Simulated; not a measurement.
# C₂H₃FGe: single points with varied inputs

How do the results and run time of C₂H₃FGe respond when the settings are drawn wide?

The runs use an electronic-structure code, Gaussian basis; the settings change from run to run.

## (1) The relaxed structure

The geometry comes from an earlier relaxation with PBE0-D4/def2-TZVP; it is a stationary point, not always the lowest conformer.

7 atoms, charge 0, spin multiplicity 1.

Atoms are counted from 1 here; the program's logs count them from 0.

Bond lengths: F1–C2 1.269 Å, C2–C3 1.202 Å, C3–Ge4 1.894 Å, Ge4–H5 1.533 Å, Ge4–H6 1.533 Å, Ge4–H7 1.533 Å. Angles: F1–C2–C3 180.0°, C2–C3–Ge4 180.0°, C3–Ge4–H5 108.7°, C3–Ge4–H6 108.7°, C3–Ge4–H7 108.7°, H5–Ge4–H6 110.2°, H5–Ge4–H7 110.2°, H6–Ge4–H7 110.2°.

## (2) BLYP/pcseg-2

Set apart from the defaults: D4 dispersion.

The input, in.yaml:

```yaml
crystal:
  periodic: [false, false, false]
  atoms:
    - {symbol: F, position_ang: [1.476245, -2.445048, 1.545493]}
    - {symbol: C, position_ang: [0.901646, -1.490752, 0.937242]}
    - {symbol: C, position_ang: [0.356953, -0.587230, 0.361435]}
    - {symbol: Ge, position_ang: [-0.501144, 0.836384, -0.545679]}
    - {symbol: H, position_ang: [-1.543335, 0.250834, -1.505842]}
    - {symbol: H, position_ang: [-1.182558, 1.739490, 0.489223]}
    - {symbol: H, position_ang: [0.553493, 1.628523, -1.327472]}
basis:
  gaussian: {orbitals: pcseg-2}
hamiltonian: {xc: {name: BLYP}, dispersion: d4}
output: {forces: true}
```

Started as:

```console
> dft run in.yaml --threads 2 --pin off --events-out ev --progress --plain --max-ram 4352MiB
```

The program printed:

```text
Functional definition: BLYP
  name "BLYP"
  cite "Becke, Phys. Rev. A 38, 3098 (1988) doi:10.1103/PhysRevA.38.3098"
  cite "Lee, Yang & Parr, Phys. Rev. B 37, 785 (1988) doi:10.1103/PhysRevB.37.785"
  parameter beta = 0.0042
  parameter a = 0.04918
  parameter b = 0.132
  parameter c = 0.2533
  parameter d = 0.349
  exchange = b88_x(beta = beta)
  correlation = lyp_c(a = a, b = b, c = c, d = d)
1003 factors; their error is unknown
mean field evaluation 1: about -61349.3675 eV, gradient 6.7e1 eV
mean field evaluation 2: about -61325.7280 eV, gradient 1.1e2 eV
mean field evaluation 4: about -61358.8327 eV, gradient 1.1e1 eV
mean field evaluation 8: about -61359.1173 eV, gradient 2.2e-1 eV
mean field evaluation 16: about -61359.0691 eV, gradient 3.7e-3 eV
mean field -61359.06909319 eV, -2254.9041985038 hartree, gradient 5.2e-5 eV, S^2 0.000000; 0 other end points of the search recorded, 0 dependent functions left out
the calculation of the forces begins
reference -61359.06946033 eV, -2254.9042119959 hartree; 28, 28 occupied and 147, 147 virtual orbitals, 1003 factors
Total energy: -61359.32235390 eV, -2254.9135056635 hartree
Atom 0 at     1.476245    -2.445048     1.545493 Å, force     0.536460    -0.889349     0.566690 eV/Å
Atom 1 at     0.901646    -1.490752     0.937242 Å, force    -0.058653     0.095454    -0.060672 eV/Å
Atom 2 at     0.356953    -0.587230     0.361435 Å, force    -0.313512     0.521149    -0.332222 eV/Å
Atom 3 at    -0.501144     0.836384    -0.545679 Å, force    -0.077669     0.129000    -0.082191 eV/Å
Atom 4 at    -1.543335     0.250834    -1.505842 Å, force    -0.108953    -0.045490    -0.101348 eV/Å
Atom 5 at    -1.182558     1.739490     0.489223 Å, force    -0.073679     0.100070     0.093611 eV/Å
Atom 6 at     0.553493     1.628523    -1.327472 Å, force     0.096007     0.089166    -0.083868 eV/Å
Dipole moment:    -0.039883     0.066146    -0.042138 e Å
```

Run time: 1.4 s. Hardware: 2 threads of Intel Xeon 6975P-C, shared host.

Largest force 1.183 eV/Å, dipole 0.42 D.

## (3) revPBE0/ANO-RCC-VTZP

Options: D3(BJ) with three-body dispersion.

in.yaml: that of step 2 with these lines changed.

```diff
@@ -11,4 +11,4 @@
 basis:
-  gaussian: {orbitals: pcseg-2}
-hamiltonian: {xc: {name: BLYP}, dispersion: d4}
+  gaussian: {orbitals: ANO-RCC-VTZP}
+hamiltonian: {xc: {name: revPBE0}, dispersion: d3bjatm}
 output: {forces: true}
```

Launched as before.

The program printed (excerpt; [...] marks lines left out):

```text
Functional definition: revPBE0
  name "revPBE0"
  cite "Zhang & Yang, Phys. Rev. Lett. 80, 890 (1998) doi:10.1103/PhysRevLett.80.890"
  cite "Adamo & Barone, J. Chem. Phys. 110, 6158 (1999) doi:10.1063/1.478522"
  cite "Perdew, Burke & Ernzerhof, Phys. Rev. Lett. 77, 3865 (1996) doi:10.1103/PhysRevLett.77.3865"
[...]
1356 factors; their error is unknown
[...]
mean field -61948.05999526 eV, -2276.5492149228 hartree, gradient 8.2e-6 eV, S^2 0.000000; 0 other end points of the search recorded, 0 dependent functions left out
[...]
reference -61948.06006571 eV, -2276.5492175115 hartree; 28, 28 occupied and 147, 147 virtual orbitals, 1356 factors
Total energy: -61948.31138208 eV, -2276.5584532177 hartree
Relativity: scalar
Atom 0 at     1.476245    -2.445048     1.545493 Å, force     0.087158    -0.142906     0.090907 eV/Å
Atom 1 at     0.901646    -1.490752     0.937242 Å, force    -0.067920     0.109449    -0.069496 eV/Å
Atom 2 at     0.356953    -0.587230     0.361435 Å, force    -0.024583     0.042156    -0.026935 eV/Å
Atom 3 at    -0.501144     0.836384    -0.545679 Å, force    -0.060398     0.100354    -0.063919 eV/Å
Atom 4 at    -1.543335     0.250834    -1.505842 Å, force     0.094626     0.048472     0.087455 eV/Å
Atom 5 at    -1.182558     1.739490     0.489223 Å, force     0.062589    -0.083656    -0.089661 eV/Å
Atom 6 at     0.553493     1.628523    -1.327472 Å, force    -0.091472    -0.073870     0.071648 eV/Å
Dipole moment:    -0.053625     0.088956    -0.056672 e Å
```

Wall time 5 s (2 threads of Intel Xeon 6975P-C, shared host); peak memory 0.54 GiB.

Largest force 0.190 eV/Å, dipole 0.57 D.

## (4) HSE06/ANO-RCC-VTZP

Options: D3(BJ) with three-body dispersion.

in.yaml: that of step 3 with these lines changed.

```diff
@@ -12,3 +12,2 @@
   gaussian: {orbitals: ANO-RCC-VTZP}
-hamiltonian: {xc: {name: revPBE0}, dispersion: d3bjatm}
-output: {forces: true}
+hamiltonian: {xc: {name: HSE06}, dispersion: d3bjatm}
```

Same command.

The program printed (excerpt; [...] marks lines left out):

```text
Functional definition: HSE06
  name "HSE06"
  cite "Heyd, Scuseria & Ernzerhof, J. Chem. Phys. 118, 8207 (2003) doi:10.1063/1.1564060"
  cite "Krukau, Vydrov, Izmaylov & Scuseria, J. Chem. Phys. 125, 224106 (2006) doi:10.1063/1.2404663"
  cite "Heyd & Scuseria, J. Chem. Phys. 120, 7274 (2004) doi:10.1063/1.1668634"
  cite "Ernzerhof & Perdew, J. Chem. Phys. 109, 3313 (1998) doi:10.1063/1.476928"
  cite "Perdew, Burke & Ernzerhof, Phys. Rev. Lett. 77, 3865 (1996) doi:10.1103/PhysRevLett.77.3865"
  parent pbe
[...]
  # The whole range is PBE's own exchange, as in plane waves. The composition of these papers is wPBEh.
[...]
1356 factors; their error is unknown
88 factors; integrals over basis functions are off by at most 2.1e-6 eV
[...]
mean field -61941.46942798 eV, -2276.3070160424 hartree, gradient 1.5e-5 eV, S^2 0.000000; 0 other end points of the search recorded, 0 dependent functions left out
reference -61941.46950157 eV, -2276.3070187467 hartree; 28, 28 occupied and 147, 147 virtual orbitals, 1356 factors
Total energy: -61941.55072071 eV, -2276.3100034949 hartree
Relativity: scalar
```

Wall time 3.5 s (2 threads of Intel Xeon 6975P-C, shared host); peak memory 0.4 GiB.

## (5) revPBE/pcseg-2

Options: atoms shaken by 0.08 Å, D3(BJ) dispersion.

The input, in.yaml:

```yaml
crystal:
  periodic: [false, false, false]
  atoms:
    - {symbol: F, position_ang: [1.478001, -2.387673, 1.409551]}
    - {symbol: C, position_ang: [0.780315, -1.463989, 0.964294]}
    - {symbol: C, position_ang: [0.266201, -0.575690, 0.302428]}
    - {symbol: Ge, position_ang: [-0.469185, 0.949856, -0.644173]}
    - {symbol: H, position_ang: [-1.466243, 0.249364, -1.421010]}
    - {symbol: H, position_ang: [-1.289008, 1.771423, 0.644245]}
    - {symbol: H, position_ang: [0.637245, 1.521236, -1.369065]}
basis:
  gaussian: {orbitals: pcseg-2}
hamiltonian: {xc: {name: revPBE}, dispersion: d3bj}
output: {forces: true}
```

The command is unchanged.

The program printed (excerpt; [...] marks lines left out):

```text
Functional definition: revPBE
  name "revPBE"
  cite "Zhang & Yang, Phys. Rev. Lett. 80, 890 (1998) doi:10.1103/PhysRevLett.80.890"
  cite "Perdew, Burke & Ernzerhof, Phys. Rev. Lett. 77, 3865 (1996) doi:10.1103/PhysRevLett.77.3865"
[...]
1003 factors; their error is unknown
[...]
mean field -61351.75623058 eV, -2254.6354557597 hartree, gradient 2.4e-5 eV, S^2 0.000000; 0 other end points of the search recorded, 0 dependent functions left out
[...]
reference -61351.75629103 eV, -2254.6354579813 hartree; 28, 28 occupied and 147, 147 virtual orbitals, 1003 factors
Total energy: -61352.04257059 eV, -2254.6459785609 hartree
Atom 0 at     1.478001    -2.387673     1.409551 Å, force     1.442980    -2.374570     1.471336 eV/Å
Atom 1 at     0.780315    -1.463989     0.964294 Å, force    -1.242726     2.371528    -1.760465 eV/Å
Atom 2 at     0.266201    -0.575690     0.302428 Å, force     0.051252     0.301342     0.192694 eV/Å
Atom 3 at    -0.469185     0.949856    -0.644173 Å, force    -1.189487    -0.416521     4.107466 eV/Å
Atom 4 at    -1.466243     0.249364    -1.421010 Å, force    -1.463504    -0.506473    -1.395402 eV/Å
Atom 5 at    -1.289008     1.771423     0.644245 Å, force     1.068010    -0.525810    -1.689905 eV/Å
Atom 6 at     0.637245     1.521236    -1.369065 Å, force     1.333473     1.150505    -0.925724 eV/Å
Dipole moment:     0.021200     0.154061    -0.165634 e Å
```

It took 1.3 s on 2 threads of Intel Xeon 6975P-C, shared host.

Largest force 4.296 eV/Å, dipole 1.09 D.

## (6) r2SCAN/def2-TZVPD

The input, in.yaml:

```yaml
crystal:
  periodic: [false, false, false]
  atoms:
    - {symbol: F, position_ang: [1.476245, -2.445048, 1.545493]}
    - {symbol: C, position_ang: [0.901646, -1.490752, 0.937242]}
    - {symbol: C, position_ang: [0.356953, -0.587230, 0.361435]}
    - {symbol: Ge, position_ang: [-0.501144, 0.836384, -0.545679]}
    - {symbol: H, position_ang: [-1.543335, 0.250834, -1.505842]}
    - {symbol: H, position_ang: [-1.182558, 1.739490, 0.489223]}
    - {symbol: H, position_ang: [0.553493, 1.628523, -1.327472]}
basis:
  gaussian: {orbitals: def2-TZVPD}
hamiltonian: {xc: {name: r2SCAN}}
```

Same command.

The program printed:

```text
Functional definition: r2SCAN
  name "r2SCAN"
  cite "Furness, Kaplan, Ning, Perdew & Sun, J. Phys. Chem. Lett. 11, 8208 (2020) doi:10.1021/acs.jpclett.0c02405"
  cite "Furness, Kaplan, Ning, Perdew & Sun, J. Phys. Chem. Lett. 11, 9248 (2020) doi:10.1021/acs.jpclett.0c03077"
  parent r2scan
  parameter k0 = 0.174
  parameter k1 = 0.065
  parameter a1 = 4.9479
  exchange = r2scan_x(k0 = k0, k1 = k1, a1 = a1)
  correlation = r2scan_c
1071 factors; their error is unknown
mean field evaluation 1: about -61347.9611 eV, gradient 5.6e1 eV
mean field evaluation 2: about -61336.3185 eV, gradient 8.4e1 eV
mean field evaluation 4: about -61354.2853 eV, gradient 7.2e0 eV
mean field evaluation 8: about -61354.4013 eV, gradient 2.9e-1 eV
mean field evaluation 16: about -61354.3905 eV, gradient 1.5e-4 eV
mean field -61354.39050391 eV, -2254.7322635190 hartree, gradient 4.4e-5 eV, S^2 0.000000; 0 other end points of the search recorded, 0 dependent functions left out
reference -61354.39051806 eV, -2254.7322640392 hartree; 28, 28 occupied and 167, 167 virtual orbitals, 1071 factors
Total energy: -61354.39051806 eV, -2254.7322640392 hartree
```

Wall time 2.7 s (2 threads of Intel Xeon 6975P-C, shared host).

## (7) rPW86-PBE/def2-TZVPP

Options: charge +1, multiplicity 2, relativity set to none, the search for lower states set to off.

in.yaml: that of step 6 with these lines changed.

```diff
@@ -11,3 +11,6 @@
 basis:
-  gaussian: {orbitals: def2-TZVPD}
-hamiltonian: {xc: {name: r2SCAN}}
+  gaussian: {orbitals: def2-TZVPP}
+total_charge: 1
+magnetization: {spin_polarized: true, initial_magnetization: 1}
+hamiltonian: {xc: {name: rPW86-PBE}, pseudopotentials: {relativity: none}}
+scf: {lower_state_search: off}
```

The command is unchanged.

The program printed (excerpt; [...] marks lines left out):

```text
Functional definition: rPW86-PBE
  name "rPW86-PBE"
  cite "Murray, Lee & Langreth, J. Chem. Theory Comput. 5, 2754 (2009) doi:10.1021/ct900365q"
  cite "Perdew, Burke & Ernzerhof, Phys. Rev. Lett. 77, 3865 (1996) doi:10.1103/PhysRevLett.77.3865"
  parent pbe
[...]
1051 factors; their error is unknown
[...]
mean field -61378.24184733 eV, -2255.6087842229 hartree, gradient 1.6e-6 eV, S^2 0.752479; 0 other end points of the search recorded, 0 dependent functions left out
reference -61378.24194463 eV, -2255.6087877986 hartree; 28, 27 occupied and 155, 156 virtual orbitals, 1051 factors
Total energy: -61378.24194463 eV, -2255.6087877986 hartree
Checks for a lower state left out: stability, starts, cluster_reference, orbital_swaps, neighbouring_geometries, increment
```

Wall time 10 s (2 threads of Intel Xeon 6975P-C, shared host); peak memory 0.45 GiB.

⟨S²⟩ 0.752.

## (8) B97/6-31G*

in.yaml: that of step 7 with these lines changed.

```diff
@@ -11,6 +11,3 @@
 basis:
-  gaussian: {orbitals: def2-TZVPP}
-total_charge: 1
-magnetization: {spin_polarized: true, initial_magnetization: 1}
-hamiltonian: {xc: {name: rPW86-PBE}, pseudopotentials: {relativity: none}}
-scf: {lower_state_search: off}
+  gaussian: {orbitals: "6-31G*"}
+hamiltonian: {xc: {name: B97}}
```

Launched as before.

The program printed (excerpt; [...] marks lines left out):

```text
Functional definition: B97
  name "B97"
  cite "Becke, J. Chem. Phys. 107, 8554 (1997) doi:10.1063/1.475007"
[...]
      + integral(e_c_pw_opposite_spin*poly(b97_u_opposite, cos0, cos1, cos2))
819 factors; integrals over basis functions are off by at most 5.2e-4 eV
[...]
mean field -61342.87867568 eV, -2254.3092116348 hartree, gradient 7.1e-5 eV, S^2 0.000000; 0 other end points of the search recorded, 0 dependent functions left out
reference -61342.87869745 eV, -2254.3092124348 hartree; 28, 28 occupied and 58, 58 virtual orbitals, 819 factors
Total energy: -61342.87869745 eV, -2254.3092124348 hartree
```

Run time: 1.6 s. Hardware: 2 threads of Intel Xeon 6975P-C, shared host.

## (9) PBE0/cc-pVDZ

This run has atoms shaken by 0.08 Å, D4 dispersion.

The input, in.yaml:

```yaml
crystal:
  periodic: [false, false, false]
  atoms:
    - {symbol: F, position_ang: [1.455336, -2.492119, 1.652244]}
    - {symbol: C, position_ang: [0.896151, -1.568193, 0.912683]}
    - {symbol: C, position_ang: [0.250424, -0.657261, 0.207701]}
    - {symbol: Ge, position_ang: [-0.519232, 0.854310, -0.495628]}
    - {symbol: H, position_ang: [-1.447789, 0.052488, -1.334349]}
    - {symbol: H, position_ang: [-1.103689, 1.715214, 0.662486]}
    - {symbol: H, position_ang: [0.514841, 1.632613, -1.328110]}
basis:
  gaussian: {orbitals: cc-pVDZ}
hamiltonian: {xc: {name: PBE0}, dispersion: d4}
```

Launched as before.

The program printed:

```text
Functional definition: PBE0
  name "PBE0"
  cite "Adamo & Barone, J. Chem. Phys. 110, 6158 (1999) doi:10.1063/1.478522"
  cite "Perdew, Burke & Ernzerhof, Phys. Rev. Lett. 77, 3865 (1996) doi:10.1103/PhysRevLett.77.3865"
  parent pbe
  parameter a = 0.25
  parameter kappa = 0.804
  parameter beta = 0.06672455060314922
  exchange = (1 - a)*pbe_x(kappa = kappa, mu = beta*pi^2/3) + a*exact_x
  correlation = pbe_c(beta = beta)
850 factors; integrals over basis functions are off by at most 7.9e-4 eV
mean field evaluation 1: about -61337.2003 eV, gradient 4.0e1 eV
mean field evaluation 2: about -61324.5161 eV, gradient 7.7e1 eV
mean field evaluation 4: about -61341.0735 eV, gradient 2.7e0 eV
mean field evaluation 8: about -61341.1929 eV, gradient 4.3e-1 eV
mean field evaluation 16: about -61341.1935 eV, gradient 2.3e-5 eV
mean field -61341.19346748 eV, -2254.2472813755 hartree, gradient 2.3e-5 eV, S^2 0.000000; 0 other end points of the search recorded, 0 dependent functions left out
reference -61341.19349035 eV, -2254.2472822161 hartree; 28, 28 occupied and 56, 56 virtual orbitals, 850 factors
Total energy: -61341.28958325 eV, -2254.2508135651 hartree
```

Wall time 0.8 s (2 threads of Intel Xeon 6975P-C, shared host).

## (10) All runs side by side

```
               level  charge  multiplicity  geometry  functions  energy (eV)   time
        BLYP/pcseg-2       0             1   relaxed        175   -61359.322  1.4 s
revPBE0/ANO-RCC-VTZP       0             1   relaxed        175   -61948.311    5 s
  HSE06/ANO-RCC-VTZP       0             1   relaxed        175   -61941.551  3.5 s
      revPBE/pcseg-2       0             1    shaken        175   -61352.043  1.3 s
   r2SCAN/def2-TZVPD       0             1   relaxed        195   -61354.391  2.7 s
rPW86-PBE/def2-TZVPP       1             2   relaxed        183   -61378.242   10 s
          B97/6-31G*       0             1   relaxed         86   -61342.879  1.6 s
        PBE0/cc-pVDZ       0             1    shaken         84   -61341.290  0.8 s
```

## (11) Results

```
                                         quantity                       value
                                             runs                           8
                                         quickest         PBE0/cc-pVDZ, 0.8 s
                                          slowest  rPW86-PBE/def2-TZVPP, 10 s
spread of total energies, same state and geometry                    605.4 eV
                  dipole, same state and geometry              0.42 to 0.57 D
```

In words: rPW86-PBE/def2-TZVPP took 13 times as long as PBE0/cc-pVDZ. Total energies of the same state differ by 605 eV between levels (basis, cores and relativity included), so only differences within one level mean anything. At the PBE0-D4/def2-TZVP geometry and in the same state, other levels leave forces up to 1.18 eV/Å (BLYP/pcseg-2), against 4.3 eV/Å where the atoms were moved. The dipole changes by 34 % between the lowest and highest value.
